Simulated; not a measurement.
# Be (Im-3m): comparison of functionals at one structure

How far apart do the functionals lie for Be (Im-3m) at one structure? Aim: a comparison of functionals at one structure, for Be (Im-3m), run from a script.

This is Be in the bcc structure; at room conditions it is hcp.

Program: the Python package of the program. The levels of theory stand in the script. These are calculated values, not measurements.

## 1. The structure

It takes space group Im-3m (No. 229, cubic). Conventional cell: a = 2.506 Å, b = 2.506 Å, c = 2.506 Å, α = 90.00°, β = 90.00°, γ = 90.00°. Be (site symmetry m-3m) has 8 Be at 2.17 Å as nearest neighbours.

The script holds or builds the structure itself.

## 2. The code

File run_xc.py:

```python
'''One structure of Be under several functionals.'''

import csv
import warnings

import dft as az
from ase import Atoms

warnings.simplefilter('ignore', az.DeckWarning)

atoms = Atoms(
    ['Be'],
    scaled_positions=[
        (0.0, 0.0, 0.0),
    ],
    cell=[
        (-1.2531, 1.2531, 1.2531),
        (1.2531, -1.2531, 1.2531),
        (1.2531, 1.2531, -1.2531),
    ],
    pbc=True,
)
structure = az.Crystal.from_ase(atoms)

calc = structure.calculation()
calc = calc.basis(260).kpoints(density=4.3)
calc = calc.occupations(az.OccupationsMethod.COLD)
calc = calc.initial_density(normalization='cell')
calc = calc.scf(tolerance=1e-06)
calc = calc.forces()
calc = calc.stress()

rows = []
for value in ['blyp', 'rpbe', 'pbesol']:
    summary = calc.functional(value).run(threads=1, backend='cpu').report
    rows.append((value, summary['free_energy_ev'] / len(summary['lattice']['sites']), summary['n_iterations'], sum(summary['stress_gpa'][i][i] for i in range(3)) / 3, max(abs(f) for row in summary['forces_ev_ang'] for f in row), summary['n_kpoints']))

with open('xc.csv', 'w', newline='') as handle:
    writer = csv.writer(handle)
    writer.writerow(['functional', 'F/atom (eV)', 'iterations', 'P (GPa)', 'max force (eV/A)', 'k-points'])
    writer.writerows([round(v, 5) if isinstance(v, float) else v for v in row] for row in rows)
print(open('xc.csv').read())
```

## 3. What the engine is handed

The engine receives this input (first run):

```yaml
crystal:
  lattice:
    - [-1.2531, 1.2531, 1.2531]
    - [1.2531, -1.2531, 1.2531]
    - [1.2531, 1.2531, -1.2531]
  atoms:
    - { symbol: Be, position: [0.0, 0.0, 0.0] }
basis:
  ecutwfc: 260.0
kpoints:
  mp_grid:
    kspacing: 0.23255813953488372
hamiltonian:
  xc: blyp
scf:
  convergence:
    dr2_threshold: 1.0e-06
  occupations:
    method: cold
  initial_density:
    normalization: cell
output:
  forces: true
  stress: true
```

## 4. The run

Started as:

```sh
python run_xc.py
```

The program printed:

```text
functional,F/atom (eV),iterations,P (GPa),max force (eV/A),k-points
blyp,-92.74393,4,-0.35124,0.0,145
rpbe,-93.56176,4,2.55334,0.0,145
pbesol,-90.23524,4,-1.68876,0.0,145
```

It took 1.3 s on 1 thread of Intel Xeon Platinum 8559C (Emerald Rapids), shared host; peak memory 0.32 GiB.

## 5. What changed from run to run

The engine's inputs for the other runs:

Run 2, against run 1:

```diff
@@ -14 +14 @@
-  xc: blyp
+  xc: rpbe
```

Run 3, against run 1:

```diff
@@ -14 +14 @@
-  xc: blyp
+  xc: pbesol
```

## 6. The engine's runs

From the records of these 3 runs:

```
run  functional  energy (eV/atom)  pressure (GPa)  SCF cycles  CPU time (s)
  1        blyp          -92.7439           -0.35           4          0.28
  2        rpbe          -93.5618            2.55           4          0.23
  3      pbesol          -90.2352           -1.69           4          0.25
```

Energies are free energies F = E - TS of the smeared occupations. Totals under unlike functionals or potentials can't be compared directly.

## 7. What came out

| quantity | value |
| --- | --- |
| runs compared | 3 |

**Reading.** Runs 1, 2, 3: each has a cutoff far under the recommended one, so what rests on them isn't a property of the system. From lowest to highest: PBEsol (-1.7 GPa), BLYP (-0.4 GPa) and RPBE (2.6 GPa). At a fixed cell a lower pressure usually means a smaller equilibrium volume, so PBEsol prefers the smallest cell and RPBE the largest. Notes:
- The cutoff lies under the one recommended for these potentials.
- The program warned that this SCF threshold is loose for forces or stresses.
- Forces vanish by symmetry here and test nothing.
- This isn't the structure that Be takes at ambient conditions.
- Total energies of different functionals can't be compared; pressures, moments and gaps at this one structure can.
- The script silences the program's warnings, which a real study should read.
